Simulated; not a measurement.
# MoPt: which structure is lowest

Aim: relax 3 candidate structures of MoPt by the same steps and rank them by energy.

Method: DFT PBE, scalar-relativistic, plane waves, PAW.

## 1. Starting point

It takes space group Pmma (No. 51, orthorhombic). The conventional cell has a = 4.477 Å, b = 2.734 Å, c = 4.958 Å, α = 90.00°, β = 90.00°, γ = 90.00°. Around Mo (site symmetry mm2) lie 4 Mo at 2.73 to 2.75 Å and 8 Pt at 2.76 to 2.84 Å. Pt (site symmetry mm2) has 4 Pt at 2.73 to 2.76 Å and 8 Mo at 2.76 to 2.84 Å as nearest neighbours.

Coordinates:

```xyz
4
Lattice="4.4766 0.0000 0.0000 0.0000 2.7337 0.0000 0.0000 0.0000 4.9584" Properties=species:S:1:pos:R:3 pbc="T T T"
Mo    1.1192    0.0000    0.8020
Mo    3.3575    0.0000    4.1564
Pt    1.1192    1.3669    3.2861
Pt    3.3575    1.3669    1.6723
```

This is candidate A: structure listed in a database for this formula (Pmma, No. 51).

## 2. Quick check of gap, pressure and forces (candidate A)

File input.yaml:

```yaml
crystal:
  lattice:
    - [4.47661493, 0.0, 0.0]
    - [0.0, 2.73373498, 0.0]
    - [0.0, 0.0, 4.9584025]
  atoms:
    - { symbol: Mo, position: [0.25, 0.0, 0.16175037] }
    - { symbol: Mo, position: [0.75, 0.0, 0.83824963] }
    - { symbol: Pt, position: [0.25, 0.5, 0.66272895] }
    - { symbol: Pt, position: [0.75, 0.5, 0.33727105] }
basis:
  ecutwfc: 420
kpoints:
  mp_grid: { grid: [4, 6, 4] }
hamiltonian:
  xc: pbe
scf:
  occupations: { method: gaussian, width: 0.1 }
  lower_state_search: "off"
output:
  forces: true
  stress: true
  eigenvalues: true
```

On the command line:

```sh
dft run input.yaml --threads 1 --pin off --max-ram 2560MiB --backend cpu --events-out ev --progress --plain --runs-dir out
```

What it wrote (excerpt; [...] marks lines left out):

```text
Warning: RAYON_NUM_THREADS=1 ignored (pool sized by the plan → 1); use --threads N
[...]
Pseudopotentials: kind: paw
Pseudopotential: Mo, paw, valence charge 14, recommended cutoff 420 eV (normal), Mo.paw
Pseudopotential: Pt, paw, valence charge 18, recommended cutoff 420 eV (normal), Pt.paw
Functional definition: PBE
[...]
Crystal: 4 atoms, lattice volume = 60.680 Å³
Basis set: ecut = 420 eV, 1195 PW (Γ), exchange–correlation on 60×40×72 points (8 copies of the dense FFT grid, shifted against one another)
Bands: 39, of which v1, the nominal top of the filled ones, is band 32 counted from 1 (31 counted from 0)
Symmetry: 8 space group operations
Space group: Pmma (ITA 51), of the structure as read, at distance tolerance 3.9e-5 Å
[...]
SCF converged after 6 iterations
Free energy (F): -34959.451855 eV
[...]
E sigma→0 (E₀):  -34959.442743 eV
Entropy (-TS):   -0.018224 eV (-4.556 meV/atom)
Fermi energy:    22.880463 eV
[...]
--- Forces (eV/Å), atoms counted from 1 ---
  atom   1  Mo     0.00000000     0.00000000     0.03323104
  atom   2  Mo     0.00000000     0.00000000    -0.03323104
  atom   3  Pt     0.00000000     0.00000000     0.08120168
  atom   4  Pt     0.00000000     0.00000000    -0.08120168
[...]
--- Stress (GPa, compression-positive) ---
        4.410886       0.000000       0.000000
        0.000000       1.452758       0.000000
        0.000000       0.000000       4.617657
  P = ⅓ Tr σ = 3.4938 GPa (34.938 kbar)
--- Band table (eV; the first three rows and the last of 36) ---
[...]
```

Run time: 5.3 s. Hardware: 1 thread of Intel Xeon Platinum 8259CL at 2.50GHz (Skylake/Cascade Lake), shared host; peak memory 0.42 GiB.

The probe gives pressure 3.5 GPa, largest force 0.08 eV/Å, gap on this mesh none (metal). By this gap the next run takes a mesh of 10×16×10.

## 3. Relaxing cell and atoms (candidate A)

input.yaml: that of step 2 with these lines changed.

```diff
@@ -13,3 +13,3 @@
 kpoints:
-  mp_grid: { grid: [4, 6, 4] }
+  mp_grid: { grid: [10, 16, 10] }
 hamiltonian:
@@ -18,3 +18,2 @@
   occupations: { method: gaussian, width: 0.1 }
-  lower_state_search: "off"
 output:
@@ -23 +22,6 @@
   eigenvalues: true
+relax:
+  adjacent_minimum: "off"
+  f_tol: 0.01
+  max_steps: 80
+  cell: { stress_tol: 0.05 }
```

On the command line:

```sh
dft run input.yaml --threads 1 --pin off --max-ram 2560MiB --backend cpu --events-out ev --progress --plain --runs-dir out
```

What it wrote:

```text
Warning: RAYON_NUM_THREADS=1 ignored (pool sized by the plan → 1); use --threads N
Engine: dft, x86_64-unknown-linux-gnu
[... 4 set-up lines as earlier in the session ...]
  parameter kappa = 0.804
  parameter beta = 0.06672455060314922
  exchange = pbe_x(kappa = kappa, mu = beta*pi^2/3)
  correlation = pbe_c(beta = beta)
Crystal: 4 atoms, lattice volume = 60.680 Å³
Basis set: ecut = 420 eV, 1195 PW (Γ), exchange–correlation on 60×40×72 points (8 copies of the dense FFT grid, shifted against one another)
Bands: 39, of which v1, the nominal top of the filled ones, is band 32 counted from 1 (31 counted from 0)
[... 2 set-up lines as earlier in the session ...]
k-points: 324 of 1600
Non-local potential: Mo, projectors of the file, l = 0: 3, l = 1: 2, l = 2: 2, l = 3: 1
Non-local potential: Pt, projectors of the file, l = 0: 3, l = 1: 2, l = 2: 2, l = 3: 1
PAW form: soft (Blöchl's): semilocal exchange-correlation on the pseudo side does not see the compensation charge
PAW one-centre angular grid: Mo, 590 points (default); XC on 64 Gauss nodes
PAW one-centre angular grid: Pt, 590 points (default); XC on 64 Gauss nodes
Initial density: superposition of atomic densities (neutral atoms: chi_scale 0, normalization atom), corrected by the library's trained network
Initial wavefunctions: pseudopotential atomic-orbital guess
Functional: x = pbe(κ = 0.804, μ = 0.2195149727645171), c = pbe(β = 0.06672455060314922)
SCF iter   1: F=—  HF=-34959.397477 eV  |F-HF|=—  |Δ(HF+E_count)|=         —  Δρ=1.13e-2  dr2=1.06e-1  ethr=1.77e-3  ⟨swp⟩=5.4  Hψ=43365  notcnv=0
preconditioner: auto → Kerker (q_TF=auto, 2.753 Å⁻¹)  [metal: Δε(μ)=0.003 eV  Ē_g=5.936 eV  σ=0.100 eV  W_gap=0.02  n_scr=20 (ndim 8)  ℏωp=27.0 eV  f_vac=0.000  D(μ)=3.07/eV (n_scr^D=34)]
SCF iter   2: F=—  HF=-34959.393471 eV  |F-HF|=—  |Δ(HF+E_count)|=   4.01e-3  Δρ=5.69e-3  dr2=2.64e-2  ethr=1.66e-4  ⟨swp⟩=1.0  Hψ=15228  notcnv=0
SCF iter   3: F=—  HF=-34959.392532 eV  |F-HF|=—  |Δ(HF+E_count)|=   9.38e-4  Δρ=8.33e-4  dr2=3.09e-4  ethr=4.13e-5  ⟨swp⟩=1.5  Hψ=13170  notcnv=0
SCF iter   4: F=—  HF=-34959.392544 eV  |F-HF|=—  |Δ(HF+E_count)|=   1.17e-5  Δρ=1.26e-4  dr2=2.04e-5  ethr=4.84e-7  ⟨swp⟩=2.1  Hψ=17699  notcnv=0
SCF iter   5: F=—  HF=-34959.392517 eV  |F-HF|=—  |Δ(HF+E_count)|=   2.69e-5  Δρ=3.26e-5  dr2=6.12e-7  ethr=3.18e-8  ⟨swp⟩=1.7  Hψ=13053  notcnv=0
SCF iter   6: F=-34959.392517 eV  HF=-34959.392517 eV  |F-HF|=2.17e-8  |Δ(HF+E_count)|=   5.18e-8  Δρ=8.54e-6  dr2=4.45e-8  ethr=1.56e-10  ⟨swp⟩=7.6  Hψ=48898  notcnv=0
SCF 1 converged in 6 iterations: F = -34959.392517 eV  dr2 = 4.45e-8
relax step   1: F+E_penalty+E_count = -34959.39251727 eV  Δ(F+E_penalty+E_count) = +0.000e0 eV  max|allowed force component| = 1.090e-1 eV/Å  Δτ_max = 0.0000 Å  P = +3.804 GPa  Ω = 60.680 Å³  (6 SCF iters, dr2 threshold 1.00e-7 eV, accepted)
Crystal: 4 atoms, lattice volume = 63.204 Å³
Basis set: ecut = 420 eV, 1247 PW (Γ), exchange–correlation on 60×40×72 points (8 copies of the dense FFT grid, shifted against one another)
Initial density: handed on by an earlier stage of this run
Initial wavefunctions: those handed on with the density
iter 1 solved again at ethr=2.35e-4 eV; its pass at ethr=3.10e-3 eV (dr2=1.50e-1 eV) is discarded
SCF iter   1: F=—  HF=-34959.379311 eV  |F-HF|=—  |Δ(HF+E_count)|=         —  Δρ=1.08e-2  dr2=1.50e-1  ethr=2.35e-4  ⟨swp⟩=1.0  Hψ=54504  notcnv=0
preconditioner: auto → Kerker (q_TF=auto, 2.734 Å⁻¹)  [metal: Δε(μ)=0.001 eV  Ē_g=5.724 eV  σ=0.100 eV  W_gap=0.01  n_scr=20 (ndim 8)  ℏωp=26.4 eV  f_vac=0.000  D(μ)=3.48/eV (n_scr^D=38)]
SCF iter   2: F=—  HF=-34959.366793 eV  |F-HF|=—  |Δ(HF+E_count)|=   1.25e-2  Δρ=5.37e-3  dr2=4.12e-2  ethr=2.35e-4  ⟨swp⟩=1.0  Hψ=12636  notcnv=0
SCF iter   3: F=—  HF=-34959.362022 eV  |F-HF|=—  |Δ(HF+E_count)|=   4.77e-3  Δρ=7.96e-4  dr2=6.47e-4  ethr=6.43e-5  ⟨swp⟩=1.2  Hψ=12711  notcnv=0
SCF iter   4: F=—  HF=-34959.361931 eV  |F-HF|=—  |Δ(HF+E_count)|=   9.04e-5  Δρ=1.62e-4  dr2=2.70e-5  ethr=1.01e-6  ⟨swp⟩=2.0  Hψ=17730  notcnv=0
SCF iter   5: F=—  HF=-34959.361888 eV  |F-HF|=—  |Δ(HF+E_count)|=   4.35e-5  Δρ=3.49e-5  dr2=1.06e-6  ethr=4.22e-8  ⟨swp⟩=2.6  Hψ=18038  notcnv=0
SCF iter   6: F=-34959.361888 eV  HF=-34959.361888 eV  |F-HF|=2.94e-8  |Δ(HF+E_count)|=   1.44e-7  Δρ=8.91e-6  dr2=6.68e-8  ethr=6.25e-10  ⟨swp⟩=5.0  Hψ=46213  notcnv=0
SCF 2 converged in 6 iterations: F = -34959.361888 eV  dr2 = 6.68e-8
relax step   2: F+E_penalty+E_count = -34959.36188768 eV  Δ(F+E_penalty+E_count) = +3.063e-2 eV  max|allowed force component| = 1.245e-1 eV/Å  Δτ_max = 0.0221 Å  P = -6.965 GPa  Ω = 63.204 Å³  energy of the carried Pulay correction = -1.003e-3 eV  (6 SCF iters, dr2 threshold 4.00e-7 eV, rejected (line search))
Crystal: 4 atoms, lattice volume = 61.546 Å³
Basis set: ecut = 420 eV, 1231 PW (Γ), exchange–correlation on 60×40×72 points (8 copies of the dense FFT grid, shifted against one another)
iter 1 solved again at ethr=9.71e-5 eV; its pass at ethr=3.10e-3 eV (dr2=6.21e-2 eV) is discarded
SCF iter   1: F=—  HF=-34959.410444 eV  |F-HF|=—  |Δ(HF+E_count)|=         —  Δρ=6.80e-3  dr2=5.85e-2  ethr=9.71e-5  ⟨swp⟩=1.0  Hψ=53104  notcnv=0
preconditioner: auto → Kerker (q_TF=auto, 2.746 Å⁻¹)  [metal: Δε(μ)=0.005 eV  Ē_g=5.837 eV  σ=0.100 eV  W_gap=0.03  n_scr=20 (ndim 8)  ℏωp=26.8 eV  f_vac=0.000  D(μ)=3.21/eV (n_scr^D=38)]
SCF iter   2: F=—  HF=-34959.405580 eV  |F-HF|=—  |Δ(HF+E_count)|=   4.86e-3  Δρ=3.40e-3  dr2=1.63e-2  ethr=9.15e-5  ⟨swp⟩=1.0  Hψ=12636  notcnv=0
SCF iter   3: F=—  HF=-34959.403712 eV  |F-HF|=—  |Δ(HF+E_count)|=   1.87e-3  Δρ=5.08e-4  dr2=2.66e-4  ethr=2.55e-5  ⟨swp⟩=1.2  Hψ=12714  notcnv=0
SCF iter   4: F=—  HF=-34959.403683 eV  |F-HF|=—  |Δ(HF+E_count)|=   2.91e-5  Δρ=1.02e-4  dr2=9.02e-6  ethr=4.15e-7  ⟨swp⟩=2.0  Hψ=17499  notcnv=0
SCF iter   5: F=—  HF=-34959.403647 eV  |F-HF|=—  |Δ(HF+E_count)|=   3.58e-5  Δρ=2.25e-5  dr2=4.75e-7  ethr=1.41e-8  ⟨swp⟩=2.5  Hψ=19846  notcnv=0
SCF iter   6: F=—  HF=-34959.403648 eV  |F-HF|=—  |Δ(HF+E_count)|=   9.59e-7  Δρ=5.92e-6  dr2=2.74e-8  ethr=7.42e-10  ⟨swp⟩=2.0  Hψ=17580  notcnv=0
SCF iter   7: F=—  HF=-34959.403648 eV  |F-HF|=—  |Δ(HF+E_count)|=   3.09e-9  Δρ=1.68e-6  dr2=1.58e-9  ethr=4.28e-11  ⟨swp⟩=2.0  Hψ=17689  notcnv=0
SCF iter   8: F=—  HF=-34959.403648 eV  |F-HF|=—  |Δ(HF+E_count)|=  1.53e-10  Δρ=3.28e-7  dr2=4.58e-11  ethr=2.47e-12  ⟨swp⟩=2.1  Hψ=17685  notcnv=0
SCF iter   9: F=-34959.403648 eV  HF=-34959.403648 eV  |F-HF|=7.28e-12  |Δ(HF+E_count)|=  2.18e-11  Δρ=8.61e-8  dr2=2.96e-12  ethr=1.00e-12  ⟨swp⟩=4.0  Hψ=38899  notcnv=0
SCF 3 converged in 9 iterations: F = -34959.403648 eV  dr2 = 2.96e-12
relax step   3: F+E_penalty+E_count = -34959.40364773 eV  Δ(F+E_penalty+E_count) = -1.113e-2 eV  max|allowed force component| = 7.430e-3 eV/Å  Δτ_max = 0.0099 Å  P = -0.204 GPa  Ω = 61.546 Å³  energy of the carried Pulay correction = -3.490e-4 eV  (9 SCF iters, accepted)
Crystal: 4 atoms, lattice volume = 61.502 Å³
iter 1 solved again at ethr=7.93e-8 eV; its pass at ethr=3.10e-3 eV (dr2=5.07e-5 eV) is discarded
SCF iter   1: F=—  HF=-34959.403744 eV  |F-HF|=—  |Δ(HF+E_count)|=         —  Δρ=2.19e-4  dr2=5.36e-5  ethr=7.93e-8  ⟨swp⟩=2.8  Hψ=50732  notcnv=0
preconditioner: auto → Kerker (q_TF=auto, 2.746 Å⁻¹)  [metal: Δε(μ)=0.009 eV  Ē_g=5.873 eV  σ=0.100 eV  W_gap=0.05  n_scr=20 (ndim 8)  ℏωp=26.8 eV  f_vac=0.000  D(μ)=3.27/eV (n_scr^D=38)]
SCF iter   2: F=—  HF=-34959.403707 eV  |F-HF|=—  |Δ(HF+E_count)|=   3.68e-5  Δρ=1.11e-4  dr2=1.49e-5  ethr=7.93e-8  ⟨swp⟩=1.0  Hψ=12636  notcnv=0
SCF iter   3: F=—  HF=-34959.403705 eV  |F-HF|=—  |Δ(HF+E_count)|=   1.94e-6  Δρ=1.59e-5  dr2=2.84e-7  ethr=2.33e-8  ⟨swp⟩=1.2  Hψ=12728  notcnv=0
iter 4 did not close the SCF: its close was put off for the readings that it lacked (scf_convergence_deferred on its scf_iter line)
SCF iter   4: F=-34959.403705 eV  HF=-34959.403705 eV  |F-HF|=1.10e-8  |Δ(HF+E_count)|=   7.78e-8  Δρ=3.54e-6  dr2=1.56e-8  ethr=4.44e-10  ⟨swp⟩=2.3  Hψ=17357  notcnv=0
iter 5 did not close the SCF: its close was put off for the readings that it lacked (scf_convergence_deferred on its scf_iter line)
SCF iter   5: F=-34959.403705 eV  HF=-34959.403705 eV  |F-HF|=2.04e-10  |Δ(HF+E_count)|=   2.74e-9  Δρ=8.43e-7  dr2=4.73e-10  ethr=2.44e-11  ⟨swp⟩=2.0  Hψ=17625  notcnv=0
SCF iter   6: F=-34959.403705 eV  HF=-34959.403705 eV  |F-HF|=1.46e-11  |Δ(HF+E_count)|=  7.28e-11  Δρ=2.11e-7  dr2=2.95e-11  ethr=1.00e-12  ⟨swp⟩=1.0  Hψ=30946  notcnv=0
SCF 4 converged in 6 iterations: F = -34959.403705 eV  dr2 = 2.95e-11
relax step   4: F+E_penalty+E_count = -34959.40370526 eV  Δ(F+E_penalty+E_count) = -5.753e-5 eV  max|allowed force component| = 1.194e-3 eV/Å  Δτ_max = 0.0006 Å  P = -0.006 GPa  Ω = 61.502 Å³  energy of the carried Pulay correction = -3.312e-4 eV  (6 SCF iters, dr2 threshold 1.71e-7 eV, accepted)
Basis set: ecut = 420 eV, 1231 PW (Γ), exchange–correlation on 64×40×72 points (8 copies of the dense FFT grid, shifted against one another)
Initial wavefunctions: pseudopotential atomic-orbital guess (no wavefunctions were taken with the density)
iter 1 solved again at ethr=4.24e-8 eV; its pass at ethr=3.10e-3 eV (dr2=2.71e-5 eV) is discarded
SCF iter   1: F=—  HF=-34959.404015 eV  |F-HF|=—  |Δ(HF+E_count)|=         —  Δρ=1.25e-4  dr2=3.12e-7  ethr=4.24e-8  ⟨swp⟩=3.1  Hψ=72673  notcnv=0
preconditioner: auto → Kerker (q_TF=auto, 2.746 Å⁻¹)  [metal: Δε(μ)=0.008 eV  Ē_g=5.874 eV  σ=0.100 eV  W_gap=0.05  n_scr=20 (ndim 8)  ℏωp=26.8 eV  f_vac=0.000  D(μ)=3.27/eV (n_scr^D=38)]
SCF iter   2: F=—  HF=-34959.404023 eV  |F-HF|=—  |Δ(HF+E_count)|=   7.76e-6  Δρ=6.38e-5  dr2=8.01e-8  ethr=4.88e-10  ⟨swp⟩=2.4  Hψ=20448  notcnv=0
SCF iter   3: F=—  HF=-34959.404028 eV  |F-HF|=—  |Δ(HF+E_count)|=   4.76e-6  Δρ=1.16e-6  dr2=1.12e-10  ethr=1.25e-10  ⟨swp⟩=2.5  Hψ=18589  notcnv=0
iter 4 did not close the SCF: its close was put off for the readings that it lacked (scf_convergence_deferred on its scf_iter line)
SCF iter   4: F=-34959.404028 eV  HF=-34959.404028 eV  |F-HF|=3.64e-11  |Δ(HF+E_count)|=  9.31e-10  Δρ=2.25e-7  dr2=1.16e-11  ethr=1.00e-12  ⟨swp⟩=1.6  Hψ=15683  notcnv=0
iter 5 did not close the SCF: its close was put off for the readings that it lacked (scf_convergence_deferred on its scf_iter line)
SCF iter   5: F=-34959.404028 eV  HF=-34959.404028 eV  |F-HF|=7.28e-12  |Δ(HF+E_count)|=  1.46e-11  Δρ=3.65e-8  dr2=4.92e-13  ethr=1.00e-12  ⟨swp⟩=1.0  Hψ=12636  notcnv=0
iter 6 did not close the SCF: its close was put off for the readings that it lacked (scf_convergence_deferred on its scf_iter line)
SCF iter   6: F=-34959.404028 eV  HF=-34959.404028 eV  |F-HF|=1.46e-11  |Δ(HF+E_count)|=  1.46e-11  Δρ=5.85e-9  dr2=1.81e-14  ethr=1.00e-12  ⟨swp⟩=1.0  Hψ=12636  notcnv=0
iter 7 did not close the SCF: its close was put off for the readings that it lacked (scf_convergence_deferred on its scf_iter line)
SCF iter   7: F=-34959.404028 eV  HF=-34959.404028 eV  |F-HF|=7.28e-12  |Δ(HF+E_count)|=  2.18e-11  Δρ=1.52e-9  dr2=1.26e-15  ethr=1.00e-12  ⟨swp⟩=1.0  Hψ=12636  notcnv=0
SCF iter   8: F=-34959.404028 eV  HF=-34959.404028 eV  |F-HF|=7.28e-12  |Δ(HF+E_count)|=    0.00e0  Δρ=3.28e-10  dr2=7.16e-17  ethr=1.00e-12  ⟨swp⟩=1.0  Hψ=26568  notcnv=0
SCF 5 converged in 8 iterations: F = -34959.404028 eV  dr2 = 7.16e-17
relax step   5: F+E_penalty+E_count = -34959.40402767 eV  Δ(F+E_penalty+E_count) = -3.224e-4 eV  max|allowed force component| = 1.176e-3 eV/Å  Δτ_max = 0.0000 Å  P = -0.010 GPa  Ω = 61.502 Å³  stress off target by 1.90e-2 GPa  SCF on the basis re-selected at this cell (its energy is not comparable with the rows above)  (8 SCF iters)
basis re-selected at this cell: Δ(F+E_penalty+E_count) = -3.224e-4 eV, ΔP = -0.004 GPa vs the last step (what re-selecting the basis moved, of the pressure what is left beyond the Pulay correction that the steps carried, after the strain that the cell walked since its last selection, with what the two solves' SCF thresholds leave and, on support functions, any second-order correction that the steps lacked; it is no measure of the basis error at this ecutwfc). The dense FFT grid was sized anew with the basis: this SCF ran on 32×20×36 points, the steps before it on 30×20×36, so part of this shift can come from that change (see relax.cell in the input reference). This SCF's stress stands 1.90e-2 GPa from its target on what of the cell is left free (relax.cell.stress_tol is 5.00e-2 GPa) and its largest allowed force component is 1.18e-3 eV/Å (relax.f_tol is 1.00e-2 eV/Å): within both
SCF converged after 8 iterations
Free energy (F): -34959.404028 eV
Harris-Foulkes:  -34959.404028 eV  (|F-HF|=7.28e-12)
Internal energy: -34959.387697 eV  (E = F + TS)
E sigma→0 (E₀):  -34959.395862 eV
Entropy (-TS):   -0.016331 eV (-4.083 meV/atom)
Fermi energy:    22.446775 eV
--- Per-component energies (eV) ---
  E_band       = -389.519188
  E_kinetic    = 2156.209950
  E_local      = -4641.722870  (includes V_loc(G=0)·N_el)
  E_nonlocal   = 680.308402
  E_hartree    = 1672.719232
  E_xc         = -892.293455
  E_vxc        = -1066.074846  (∫ρ·V_xc dr)
  E_paw        = -25309.106354  (= ΣΔE_a)
  E_vpaw       = -863.678761  (= ΣTr[D̂ρ^β])
  E_aug_tail   = 0.000473  (compensation charges beyond the density's cutoff)
  E_ewald      = -8625.503075
  E_smearing   = -0.016331  (= −TS)
  E_closure    = 0.000000  (closes the sum)
  Σ components = -34959.404028   (vs F -34959.404028, Δ=0.00e0)
--- Forces (eV/Å), atoms counted from 1 ---
  atom   1  Mo     0.00000000     0.00000000    -0.00117615
  atom   2  Mo     0.00000000     0.00000000     0.00117615
  atom   3  Pt     0.00000000     0.00000000     0.00029945
  atom   4  Pt     0.00000000     0.00000000    -0.00029945
  max |Σ_I F_I| component: 0.00e0 eV/Å
--- Stress (GPa, compression-positive) ---
       -0.019002       0.000000       0.000000
        0.000000       0.001251       0.000000
        0.000000       0.000000      -0.012968
  P = ⅓ Tr σ = -0.0102 GPa (-0.102 kbar)
--- Band table (eV; the first three rows and the last of 324) ---
  k-point 0: bands = ["-76.7449", "-76.7343", "-38.8263", "-38.7315", "-31.0319", "-30.9652", "-30.8961", "-30.8813", "-30.8124", "-30.7925", "-13.0835", "-13.0012", "-12.7731", "-12.5705", "-12.4225", "-12.3494", "13.1984", "15.4306", "15.8781", "16.3953", "16.5483", "18.8131", "19.0063", "19.0591", "19.2626", "19.3396", "19.8146", "20.1796", "20.2018", "20.6978", "20.7278", "21.1151", "22.7512", "23.9562", "24.1705", "24.4001", "24.9356", "25.2136", "26.2812"]
  k-point 1: bands = ["-76.7449", "-76.7343", "-38.8264", "-38.7315", "-31.0318", "-30.9649", "-30.8958", "-30.8814", "-30.8124", "-30.7925", "-13.0834", "-13.0014", "-12.7755", "-12.5706", "-12.4226", "-12.3494", "13.2785", "15.4741", "15.9107", "16.4040", "16.5999", "18.6550", "19.0234", "19.1312", "19.2507", "19.3820", "19.8499", "20.1557", "20.1774", "20.5406", "20.7438", "21.0731", "22.3049", "24.1707", "24.3164", "24.5154", "24.8244", "25.2212", "25.4640"]
  k-point 2: bands = ["-76.7449", "-76.7343", "-38.8267", "-38.7317", "-31.0315", "-30.9642", "-30.8949", "-30.8817", "-30.8123", "-30.7926", "-13.0831", "-13.0020", "-12.7821", "-12.5711", "-12.4230", "-12.3495", "13.5094", "15.5723", "16.0070", "16.4331", "16.7488", "18.3369", "19.0716", "19.1960", "19.1971", "19.4997", "19.9464", "20.0821", "20.1101", "20.2802", "20.6637", "20.9475", "21.6934", "24.0928", "24.1713", "24.4393", "24.5396", "25.2409", "25.4896"]
  k-point 323: bands = ["-76.7271", "-76.7271", "-38.6758", "-38.6758", "-31.0738", "-31.0738", "-30.9809", "-30.9809", "-30.8533", "-30.8533", "-13.2569", "-13.2569", "-12.9692", "-12.9692", "-12.5461", "-12.5461", "15.8828", "15.8828", "15.8963", "15.8963", "17.3536", "17.3536", "17.4272", "17.4272", "20.0392", "20.0392", "21.8426", "21.8426", "21.9850", "21.9850", "23.0378", "23.0378", "23.0569", "23.0569", "24.7192", "24.7192", "25.4440", "25.4440", "26.2561"]
--- Relaxed structure (4 steps of the walk, 3 accepted, 1 SCFs on fresh bases) ---
  F+E_penalty+E_count = -34959.40402767 eV   max|allowed force component| = 1.176e-3 eV/Å   (the final SCF, on the basis selected at the relaxed cell)
  cell:  # Å, volume = 61.5020 Å³
    - [4.50128607522296, 0.0, 0.0]
    - [0.0, 2.749597433947232, 0.0]
    - [0.0, 0.0, 4.969168448780271]
  atoms:
    - { symbol: Mo, position: [0.25, 0.0, 0.1631176204769765] }
    - { symbol: Mo, position: [0.75, 0.0, 0.8368823795230236] }
    - { symbol: Pt, position: [0.25, 0.5, 0.6646027006030484] }
    - { symbol: Pt, position: [0.75, 0.5, 0.3353972993969516] }
```

It took 4.2 min on 1 thread of Intel Xeon Platinum 8259CL at 2.50GHz (Skylake/Cascade Lake), shared host; peak memory 0.83 GiB.

Step by step:

```
step  energy from step 1 (eV/cell)  largest force component (eV/Å)  pressure (GPa)  volume (Å³)
   1                        0.0000                          0.1090            3.80        60.68
   2                        0.0306                          0.1245           -6.96        63.20
   3                       -0.0111                          0.0074           -0.20        61.55
   4                       -0.0112                          0.0012           -0.01        61.50
   5                       -0.0115                          0.0012           -0.01        61.50
```

Step 1 is the start. Step 5 repeats the geometry before it on a plane-wave basis chosen anew for that cell, so its energy need not be comparable with the rows above. Step 2 was tried and not accepted.

|  | before | after | change |
| --- | --- | --- | --- |
| a (Å) | 4.477 | 4.501 | +0.6 % |
| b (Å) | 2.734 | 2.750 | +0.6 % |
| c (Å) | 4.958 | 4.969 | +0.2 % |
| volume (Å³/atom) | 15.17 | 15.38 | +1.4 % |
| shortest distance (Å) | 2.734 | 2.750 | +0.6 % |
| space group (0.01 Å) | Pmma | Pmma | same |

The run keeps the 8 symmetry operations of the start, so it could not have lowered the symmetry.

(Part 1 of 3 ends here.)
